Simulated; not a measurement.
# ZnSe: a listed cell, distorted in several ways, part 2 of 2

How do energy, forces, pressure and gap of ZnSe change under moves of single atoms, further strains and shifts, other functionals? Each case is one self-consistent run.

DFT PBEsol, scalar-relativistic, plane waves, PAW. The steps go on from the part before.

## (11) A change within a subgroup

The change: strain xx, yy, zz, yz, xz, xy = +0.0, +0.0, +0.0, -4.0, -4.0, +4.0 %; atoms moved by 0.15 Å root mean square, at most 0.15 Å.

The input, input.yaml:

```yaml
crystal:
  lattice:
    - [0.0, 2.71973955, 2.71973955]
    - [2.71973955, 0.0, 2.71973955]
    - [2.94644355, 2.94644355, -0.226704]
  atoms:
    - { symbol: Zn, position: [-0.0152802845, -0.0152802845, 0.0458408535] }
    - { symbol: Se, position: [0.7652802845, 0.7652802845, 0.7041591465] }
basis:
  ecutwfc: 420
kpoints:
  mp_grid: { grid: [8, 8, 8] }
hamiltonian:
  xc: pbesol
scf:
  occupations: { method: gaussian, width: 0.02 }
output:
  forces: true
  stress: true
  eigenvalues: true
```

Run with:

```
$ dft run input.yaml --threads 1 --pin off --max-ram 1331MiB --backend cpu --events-out ev --progress --plain --runs-dir out
```

The program printed, cut to the lines that bear on the results:

```text
Warning: RAYON_NUM_THREADS=1 ignored (pool sized by the plan → 1); use --threads N
[...]
Pseudopotentials: kind: paw
Pseudopotential: Zn, paw, valence charge 12, recommended cutoff 420 eV (normal), Zn.paw
Pseudopotential: Se, paw, valence charge 16, recommended cutoff 420 eV (normal), Se.paw
Functional definition: PBEsol
[...]
Crystal: 2 atoms, lattice volume = 45.267 Å³
Basis set: ecut = 420 eV, 887 PW (Γ), exchange–correlation on 54×54×60 points (8 copies of the dense FFT grid, shifted against one another)
Bands: 18, of which v1, the nominal top of the filled ones, is band 14 counted from 1 (13 counted from 0)
Symmetry: 6 space group operations
Space group: R3m (ITA 160), of the structure as read, at distance tolerance 3.6e-5 Å
k-points: 65 of 512 (time reversal used)
[...]
SCF iter   1: F=—  HF=-8706.222464 eV  |F-HF|=—  |Δ(HF+E_count)|=         —  Δρ=3.58e-3  dr2=5.65e-3  ethr=1.77e-3  ⟨swp⟩=5.9  Hψ=6098  notcnv=0
[...]
SCF iter   6: F=-8706.220477 eV  HF=-8706.220477 eV  |F-HF|=2.56e-8  |Δ(HF+E_count)|=   5.16e-7  Δρ=1.04e-5  dr2=3.03e-8  ethr=3.57e-10  ⟨swp⟩=3.3  Hψ=4728  notcnv=0
[...]
SCF converged after 6 iterations
Free energy (F): -8706.220477 eV
[...]
E sigma→0 (E₀):  -8706.220477 eV
Fermi energy:    7.351045 eV
[...]
--- Forces (eV/Å), atoms counted from 1 ---
  atom   1  Zn    -0.77324023    -0.77324023     0.77324023
  atom   2  Se     0.77324366     0.77324366    -0.77324366
[...]
--- Stress (GPa, compression-positive) ---
       -1.206244      -1.299357       1.299357
       -1.299357      -1.206244       1.299357
        1.299357       1.299357      -1.206244
  P = ⅓ Tr σ = -1.2062 GPa (-12.062 kbar)
--- Band table (eV; the first three rows and the last of 65) ---
  k-point 0: bands = ["-40.1657", "-40.1442", "-40.1442", "-40.0921", "-40.0921", "-6.5373", "-0.0206", "0.1852", "0.1852", "0.4467", "0.4467", "5.7860", "7.1440", "7.1440", "7.5574", "12.3445", "13.0048", "13.0048"]
[...]
```

Wall time 5.5 s (1 thread of an Arm CPU, shared host); peak memory 0.35 GiB.

## (12) A run with other settings

input.yaml: that of step 11 with these lines changed.

```diff
@@ -16,5 +16,7 @@
   occupations: { method: gaussian, width: 0.02 }
+  convergence: { dr2_threshold: -1.0e-06 }
+  max_iter: 80
 output:
   forces: true
+  eigenvalues: true
   stress: true
-  eigenvalues: true
```

Run with:

```
$ dft run input.yaml --threads 1 --pin off --max-ram 1331MiB --backend cpu --events-out ev --progress --plain --runs-dir out
```

The program printed:

```text
Error: invalid value for `scf.convergence.dr2_threshold`: must be finite and > 0; got -0.000001 eV
```

Wall time 0.01 s (1 thread, shared host); peak memory 0.05 GiB.

## (13) What went wrong

The program refused the input before any cycle. It says: «invalid value for `scf.convergence.dr2_threshold`: must be finite and > 0; got -0.000001 eV»

Look at the input: scf.convergence.dr2_threshold is -1.0e-06. The number typed is not permitted for that setting.

Fix: delete scf.convergence.dr2_threshold (the default then holds).

## (14) Another functional, on a distorted cell: r2SCAN

The change: strain xx, yy, zz, yz, xz, xy = +4.5, +4.5, +4.5, +0.0, +0.0, +0.0 %.

The input, input.yaml:

```yaml
crystal:
  lattice:
    - [0.0, 2.961009282, 2.961009282]
    - [2.961009282, 0.0, 2.961009282]
    - [2.961009282, 2.961009282, 0.0]
  atoms:
    - { symbol: Zn, position: [0.0, 0.0, 0.0] }
    - { symbol: Se, position: [0.75, 0.75, 0.75] }
basis:
  ecutwfc: 500
kpoints:
  mp_grid: { grid: [8, 8, 8] }
hamiltonian:
  xc: r2scan
scf:
  occupations: { method: gaussian, width: 0.02 }
output:
  forces: true
  stress: true
  eigenvalues: true
```

Run with:

```
$ dft run input.yaml --threads 1 --pin off --max-ram 1331MiB --backend cpu --events-out ev --progress --plain --runs-dir out
```

The program printed, cut to the lines that bear on the results:

```text
Warning: RAYON_NUM_THREADS=1 ignored (pool sized by the plan → 1); use --threads N
[...]
[... 1 set-up line as earlier in the session ...]
Pseudopotential: Zn, paw, valence charge 12, recommended cutoff 500 eV (meta_gga), Zn.paw
Pseudopotential: Se, paw, valence charge 16, recommended cutoff 500 eV (meta_gga), Se.paw
Functional definition: r2SCAN
[...]
Crystal: 2 atoms, lattice volume = 51.922 Å³
Basis set: ecut = 500 eV, 1363 PW (Γ), exchange–correlation on 128×128×128 points (64 copies of the dense FFT grid, shifted against one another)
Bands: 18, of which v1, the nominal top of the filled ones, is band 14 counted from 1 (13 counted from 0)
Symmetry: 24 space group operations
Space group: F-43m (ITA 216), of the structure as read, at distance tolerance 3.7e-5 Å
k-points: 29 of 512 (time reversal used)
[...]
SCF iter   1: F=—  HF=-8805.359744 eV  |F-HF|=—  |Δ(HF+E_count)|=         —  Δρ=1.32e-2  dr2=4.17e-2  dr2_τ=3.84e-3  ethr=1.77e-3  ⟨swp⟩=5.9  Hψ=2804  notcnv=0
[...]
SCF iter   7: F=-8805.351593 eV  HF=-8805.351593 eV  |F-HF|=6.91e-11  |Δ(HF+E_count)|=   2.82e-8  Δρ=1.52e-6  dr2=7.90e-10  dr2_τ=4.32e-11  ethr=2.20e-10  ⟨swp⟩=2.0  Hψ=1841  notcnv=0
[...]
SCF converged after 7 iterations
Free energy (F): -8805.351593 eV
[...]
E sigma→0 (E₀):  -8805.351593 eV
Fermi energy:    5.448674 eV
[...]
--- Forces (eV/Å), atoms counted from 1 ---
  atom   1  Zn    -0.00000000     0.00000000    -0.00000000
  atom   2  Se     0.00000000    -0.00000000    -0.00000000
[...]
--- Stress (GPa, compression-positive) ---
       -6.464150      -0.000000      -0.000000
        0.000000      -6.464150       0.000000
       -0.000000       0.000000      -6.464150
  P = ⅓ Tr σ = -6.4641 GPa (-64.641 kbar)
--- Band table (eV; the first three rows and the last of 29) ---
  k-point 0: bands = ["-42.5434", "-42.5434", "-42.5434", "-42.5395", "-42.5395", "-8.1384", "-1.5312", "-1.5312", "-1.5312", "-1.2476", "-1.2476", "4.7861", "4.7861", "4.7861", "6.1109", "11.1177", "11.1177", "11.1177"]
[...]
```

Wall time 8.6 s (1 thread of an Arm CPU, shared host); peak memory 0.47 GiB.

## (15) All points side by side

This closing draws on all 2 parts.

| step | case | energy (meV/atom) | pressure (GPa) | largest force (eV/Å) | gap on the mesh (eV) |
| --- | --- | --- | --- | --- | --- |
|  | listed cell, run earlier | 0 | -1.1 | 0.00 | 1.17 |
| 2 | one atom moved | +243.2 | 3.5 | 3.30 | 1.04 |
| 6 | a distortion of lower symmetry | +28.9 | -3.7 | 0.00 | 0.79 |
| 8 | a distortion of lower symmetry | +22.5 | -1.8 | 0.39 | 0.86 |
| 11 | a change within a subgroup | +115.6 | -1.2 | 1.34 | 0.41 |
| 14 | another functional, on a distorted cell: r2SCAN | n/a | -6.5 | 0.00 | 1.32 |

Energies are counted from the listed cell, with the smearing taken to zero. Other atoms or functionals have another zero of energy (n/a). 

What this shows: The listed cell carries -1.1 GPa and forces up to 0.00 eV/Å at this level, so it is not this functional's equilibrium. No comparable point lies below the listed cell. The costliest is step 2, at 243 meV/atom. Among the distorted cells of the listed formula and level the largest force, 3.30 eV/Å, comes in step 2, shared by 2 atoms. Among the distorted cells of the listed formula and level the gap runs from 0.41 eV to 1.04 eV.

The gaps are Kohn-Sham values of a semilocal functional, not quasiparticle or optical gaps. Such gaps usually fall short of the measured ones.
